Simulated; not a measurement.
**AlAs+ (quartet): from Hartree-Fock to the top rungs, cc-pVDZ**

Aim: climb from Hartree-Fock through coupled cluster and multireference methods for AlAs+ (quartet) at one geometry and basis, and see what each rung misses.

Method: cc-pVDZ, core rule «outside noble gas», up to 19 orbitals frozen; program: unnamed code, Gaussian basis.

Plan: UHF; CCSD(T) on ROHF; CCSD(T) on UHF; BCCD(T) on ROHF; CISD; CCSDT(Q) on ROHF; CCSDT(Q) on UHF; CASSCF and MRCISD+Q, 7 electrons in 8 orbitals; CASSCF and MRCISD+Q(relaxed), 7 electrons in 8 orbitals; CASSCF and NEVPT2, 7 electrons in 8 orbitals; Full CI.

26 further runs of the same task are left out: 4 for a known fault of the program, 9 that didn't finish, 13 set aside as unsound or not needed.

## Step 1: The system

The geometry is a PBE0/def2-TZVP stationary point (not a proven minimum) of the parent state, kept for this charge and spin. No spin-orbit coupling is included. The filled d shell of As may be among the frozen orbitals whatever the setting's name suggests; the logs give the count.

2 atoms, charge 1, spin multiplicity 4.

Atoms are counted from 1 here; the program's logs count them from 0.

Bond lengths: Al1–As2 2.305 Å.

In the tables R marks a restricted open-shell determinant and U an unrestricted one; 'valence' is the active space of 7 electrons in 8 orbitals; energies count from the table's Hartree-Fock row.

## Step 2: UHF

File in.yaml:

```yaml
crystal:
  periodic: [false, false, false]
  atoms:
    - {symbol: Al, position_ang: [0.000000, 0.000000, 0.000000]}
    - {symbol: As, position_ang: [0.000000, 0.000000, 2.305200]}
basis:
  gaussian: {orbitals: cc-pVDZ}
total_charge: 1
magnetization: {spin_polarized: true, initial_magnetization: 3}
hamiltonian: {xc: hf}
output: {orbitals: {seedname: orbitals}}
```

Command:

```sh
> dft run in.yaml --threads 1 --pin off --events-out ev --progress --plain --max-ram 2393MiB
```

Output:

```text
Functional definition: HF
  name "HF"
  cite "Fock, Z. Phys. 61, 126 (1930) doi:10.1007/BF01340294"
  parent pbe
  exchange = exact_x
  correlation = 0
511 factors; integrals over basis functions are off by at most 6.8e-4 eV
mean field evaluation 1: about -67369.7987 eV, gradient 8.3e0 eV
mean field evaluation 2: about -67369.8031 eV, gradient 8.3e0 eV
mean field evaluation 4: about -67370.5537 eV, gradient 1.1e0 eV
mean field evaluation 8: about -67370.5984 eV, gradient 2.7e-3 eV
mean field -67370.59839469 eV, -2475.8238255732 hartree, gradient 2.4e-5 eV, S^2 3.779401; 0 other end points of the search recorded, 0 dependent functions left out
reference -67370.59839469 eV, -2475.8238255732 hartree; 24, 21 occupied and 21, 24 virtual orbitals, 511 factors
Total energy: -67370.59839469 eV, -2475.8238255732 hartree
```

Run time: 1 s. Hardware: 1 thread of Arm Neoverse V2, shared host.

From the report: ⟨S²⟩ of the determinant 3.779 (pure quartet: 3.75).

## Step 3: CCSD(T) on ROHF

File in.yaml:

```yaml
crystal:
  periodic: [false, false, false]
  atoms:
    - {symbol: Al, position_ang: [0.000000, 0.000000, 0.000000]}
    - {symbol: As, position_ang: [0.000000, 0.000000, 2.305200]}
basis:
  gaussian: {orbitals: cc-pVDZ}
total_charge: 1
magnetization: {spin_polarized: false, initial_magnetization: 3}
correlation: {method: ccsd_t, electrons: outside_noble_gas}
```

Launched as before.

Output, cut to the lines that bear on the results:

```text
Functional definition: HF
  name "HF"
  cite "Fock, Z. Phys. 61, 126 (1930) doi:10.1007/BF01340294"
  parent pbe
[...]
511 factors; integrals over basis functions are off by at most 6.8e-4 eV
[...]
mean field -67370.41660468 eV, -2475.8171449134 hartree, gradient 2.2e-6 eV, S^2 3.750000; 3 other end points of the search recorded, 0 dependent functions left out
determinant -67370.41660468 eV, -2475.8171449134 hartree, with singles and doubles -67373.68530458 eV, -2475.9372674191 hartree
determinant -67367.47731510 eV, -2475.7091280137 hartree, with singles and doubles -67370.61136345 eV, -2475.8243021663 hartree
19 core orbitals not correlated: weight in the atoms' cores, before any rotation towards them, 1.000 or more for the frozen orbitals, at most 0.000 for the correlated occupied ones
reference -67370.41660468 eV, -2475.8171449134 hartree; 5, 2 occupied and 21, 24 virtual orbitals, 511 factors
second order -2.51661885 eV of doubles, -0.09333008 eV of singles
cycle   1  -3.26905716 eV  change   -3.6e-4 eV  update   1.0e-3
[...]
cycle   7  -3.26942118 eV  change   -3.0e-6 eV  update   4.8e-6
perturbative correction -0.11391714 eV, -0.0041863777 hartree
Total energy: -67373.79994300 eV, -2475.9414803035 hartree
```

Run time: 1.4 s. Hardware: 1 thread of Arm Neoverse V2, shared host.

From the report: correlation -3.3833 eV; T1 0.036; largest double amplitude 0.07.

## Step 4: CCSD(T) on UHF

Changes to in.yaml since step 3:

```diff
@@ -8,3 +8,3 @@
 total_charge: 1
-magnetization: {spin_polarized: false, initial_magnetization: 3}
+magnetization: {spin_polarized: true, initial_magnetization: 3}
 correlation: {method: ccsd_t, electrons: outside_noble_gas}
```

The command is unchanged.

Output, cut to the lines that bear on the results:

```text
Functional definition: HF
  name "HF"
  cite "Fock, Z. Phys. 61, 126 (1930) doi:10.1007/BF01340294"
  parent pbe
[...]
511 factors; integrals over basis functions are off by at most 6.8e-4 eV
[...]
mean field -67370.59839469 eV, -2475.8238255732 hartree, gradient 6.3e-6 eV, S^2 3.779401; 1 other end points of the search recorded, 0 dependent functions left out
determinant -67370.59839469 eV, -2475.8238255732 hartree, with singles and doubles -67373.70523901 eV, -2475.9379999960 hartree
determinant -67367.58834864 eV, -2475.7132084211 hartree, with singles and doubles -67370.61810254 eV, -2475.8245498232 hartree
19 core orbitals not correlated: weight in the atoms' cores, before any rotation towards them, 1.000 or more for the frozen orbitals, at most 0.000 for the correlated occupied ones
reference -67370.59839469 eV, -2475.8238255732 hartree; 5, 2 occupied and 21, 24 virtual orbitals, 511 factors
second order -2.41140746 eV of doubles, -0.00000000 eV of singles
cycle   1  -3.10708233 eV  change   -2.4e-4 eV  update   1.0e-3
[...]
cycle   7  -3.10744976 eV  change   -3.5e-6 eV  update   2.7e-6
perturbative correction -0.10398825 eV, -0.0038214976 hartree
Total energy: -67373.80983270 eV, -2475.9418437432 hartree
```

Run time: 1.4 s. Hardware: 1 thread of Arm Neoverse V2, shared host.

From the report: ⟨S²⟩ of the determinant 3.779 (pure quartet: 3.75); correlation -3.2114 eV; T1 0.029; largest double amplitude 0.07.

## Step 5: BCCD(T) on ROHF

Changes to in.yaml since step 4:

```diff
@@ -8,3 +8,3 @@
 total_charge: 1
-magnetization: {spin_polarized: true, initial_magnetization: 3}
-correlation: {method: ccsd_t, electrons: outside_noble_gas}
+magnetization: {spin_polarized: false, initial_magnetization: 3}
+correlation: {method: bccd_t, electrons: outside_noble_gas}
```

Same command.

Output, cut to the lines that bear on the results:

```text
Functional definition: HF
  name "HF"
  cite "Fock, Z. Phys. 61, 126 (1930) doi:10.1007/BF01340294"
  parent pbe
[...]
511 factors; integrals over basis functions are off by at most 6.8e-4 eV
[...]
mean field -67370.41660468 eV, -2475.8171449134 hartree, gradient 2.2e-6 eV, S^2 3.750000; 3 other end points of the search recorded, 0 dependent functions left out
determinant -67370.41660468 eV, -2475.8171449134 hartree, with singles and doubles -67373.68530458 eV, -2475.9372674191 hartree
determinant -67367.47731510 eV, -2475.7091280137 hartree, with singles and doubles -67370.61136345 eV, -2475.8243021663 hartree
19 core orbitals not correlated: weight in the atoms' cores, before any rotation towards them, 1.000 or more for the frozen orbitals, at most 0.000 for the correlated occupied ones
reference -67370.41660468 eV, -2475.8171449134 hartree; 5, 2 occupied and 21, 24 virtual orbitals, 511 factors
second order -2.51661885 eV of doubles, -0.09333008 eV of singles
cycle   1  -3.27615436 eV  change   -7.5e-3 eV  update   1.3e-2
[...]
cycle   9  -3.27332646 eV  change    7.0e-7 eV  update   6.3e-6
perturbative correction -0.10787499 eV, -0.0039643326 hartree
Total energy: -67373.79780613 eV, -2475.9414017748 hartree
```

Run time: 1.6 s. Hardware: 1 thread of Arm Neoverse V2, shared host.

From the report: correlation -3.3812 eV; largest double amplitude 0.07.

## Step 6: CISD

Changes to in.yaml since step 5:

```diff
@@ -9,2 +9,2 @@
 magnetization: {spin_polarized: false, initial_magnetization: 3}
-correlation: {method: bccd_t, electrons: outside_noble_gas}
+correlation: {active_space: {ras: {orbitals: [2, 3, 21], electrons: 7, max_holes: 2, max_particles: 2}, fixed_orbitals: true}}
```

Same command.

Output:

```text
Functional definition: HF
  name "HF"
  cite "Fock, Z. Phys. 61, 126 (1930) doi:10.1007/BF01340294"
  parent pbe
  exchange = exact_x
  correlation = 0
511 factors; integrals over basis functions are off by at most 6.8e-4 eV
mean field evaluation 1: about -67369.9618 eV, gradient 7.9e0 eV
mean field evaluation 2: about -67369.9650 eV, gradient 7.9e0 eV
mean field evaluation 4: about -67370.3928 eV, gradient 1.0e0 eV
mean field evaluation 8: about -67370.4164 eV, gradient 4.6e-2 eV
mean field evaluation 16: about -67370.3792 eV, gradient 6.9e-1 eV
mean field -67370.41660468 eV, -2475.8171449134 hartree, gradient 2.2e-6 eV, S^2 3.750000; 2 other end points of the search recorded, 0 dependent functions left out
reference -67370.41660468 eV, -2475.8171449134 hartree; 24, 21 occupied and 21, 24 virtual orbitals, 511 factors
state -67373.58206928 eV, -2475.9334735918 hartree
Total energy: -67373.58206928 eV, -2475.9334735918 hartree
```

It took 1.4 s on 1 thread of Arm Neoverse V2, shared host.

From the report: 6,478 determinants.

## Step 7: CCSDT(Q) on ROHF

Changes to in.yaml since step 6:

```diff
@@ -9,2 +9,2 @@
 magnetization: {spin_polarized: false, initial_magnetization: 3}
-correlation: {active_space: {ras: {orbitals: [2, 3, 21], electrons: 7, max_holes: 2, max_particles: 2}, fixed_orbitals: true}}
+correlation: {method: ccsdt_q, electrons: outside_noble_gas}
```

Launched as before.

Output, cut to the lines that bear on the results:

```text
Functional definition: HF
  name "HF"
  cite "Fock, Z. Phys. 61, 126 (1930) doi:10.1007/BF01340294"
  parent pbe
[...]
848 factors; integrals over basis functions are off by at most 1.7e-7 eV
[...]
mean field -67370.41663571 eV, -2475.8171460538 hartree, gradient 9.9e-7 eV, S^2 3.750000; 3 other end points of the search recorded, 0 dependent functions left out
[...]
determinant -67370.41663571 eV, -2475.8171460538 hartree, with singles and doubles -67373.68533413 eV, -2475.9372685053 hartree
determinant -67367.47735292 eV, -2475.7091294035 hartree, with singles and doubles -67370.61135823 eV, -2475.8243019745 hartree
19 core orbitals not correlated: weight in the atoms' cores, before any rotation towards them, 1.000 or more for the frozen orbitals, at most 0.000 for the correlated occupied ones
reference -67370.41663571 eV, -2475.8171460538 hartree; 5, 2 occupied and 21, 24 virtual orbitals, 848 factors
second order -2.51662113 eV of doubles, -0.09332908 eV of singles
cycle   1  -3.05386851 eV  change   -4.4e-1 eV  update   7.7e-2
[...]
cycle  16  -3.40765198 eV  change   -4.6e-8 eV  update   2.7e-7
perturbative correction -0.00692997 eV, -0.0002546716 hartree
Total energy: -67373.83121766 eV, -2475.9426296261 hartree
```

Wall time 4.4 s (1 thread of Arm Neoverse V2, shared host).

From the report: correlation -3.4146 eV; T1 0.038; largest double amplitude 0.08.

## Step 8: CCSDT(Q) on UHF

Changes to in.yaml since step 7:

```diff
@@ -8,3 +8,3 @@
 total_charge: 1
-magnetization: {spin_polarized: false, initial_magnetization: 3}
+magnetization: {spin_polarized: true, initial_magnetization: 3}
 correlation: {method: ccsdt_q, electrons: outside_noble_gas}
```

Launched as before.

Output, cut to the lines that bear on the results:

```text
Functional definition: HF
  name "HF"
  cite "Fock, Z. Phys. 61, 126 (1930) doi:10.1007/BF01340294"
  parent pbe
[...]
848 factors; integrals over basis functions are off by at most 1.7e-7 eV
[...]
mean field -67370.59842421 eV, -2475.8238266578 hartree, gradient 3.4e-6 eV, S^2 3.779401; 1 other end points of the search recorded, 0 dependent functions left out
determinant -67370.59842421 eV, -2475.8238266578 hartree, with singles and doubles -67373.70526810 eV, -2475.9380010649 hartree
determinant -67367.58838972 eV, -2475.7132099309 hartree, with singles and doubles -67370.61822087 eV, -2475.8245541717 hartree
19 core orbitals not correlated: weight in the atoms' cores, before any rotation towards them, 1.000 or more for the frozen orbitals, at most 0.000 for the correlated occupied ones
reference -67370.59842421 eV, -2475.8238266578 hartree; 5, 2 occupied and 21, 24 virtual orbitals, 848 factors
second order -2.41141073 eV of doubles, -0.00000000 eV of singles
cycle   1  -2.86904627 eV  change   -4.6e-1 eV  update   7.7e-2
[...]
cycle  16  -3.23744612 eV  change   -4.7e-8 eV  update   3.1e-7
perturbative correction -0.00688317 eV, -0.0002529519 hartree
Total energy: -67373.84275350 eV, -2475.9430535601 hartree
```

It took 4.2 s on 1 thread of Arm Neoverse V2, shared host.

From the report: ⟨S²⟩ of the determinant 3.779 (pure quartet: 3.75); correlation -3.2443 eV; T1 0.031; largest double amplitude 0.08.

(Part 1 of 2 ends here.)
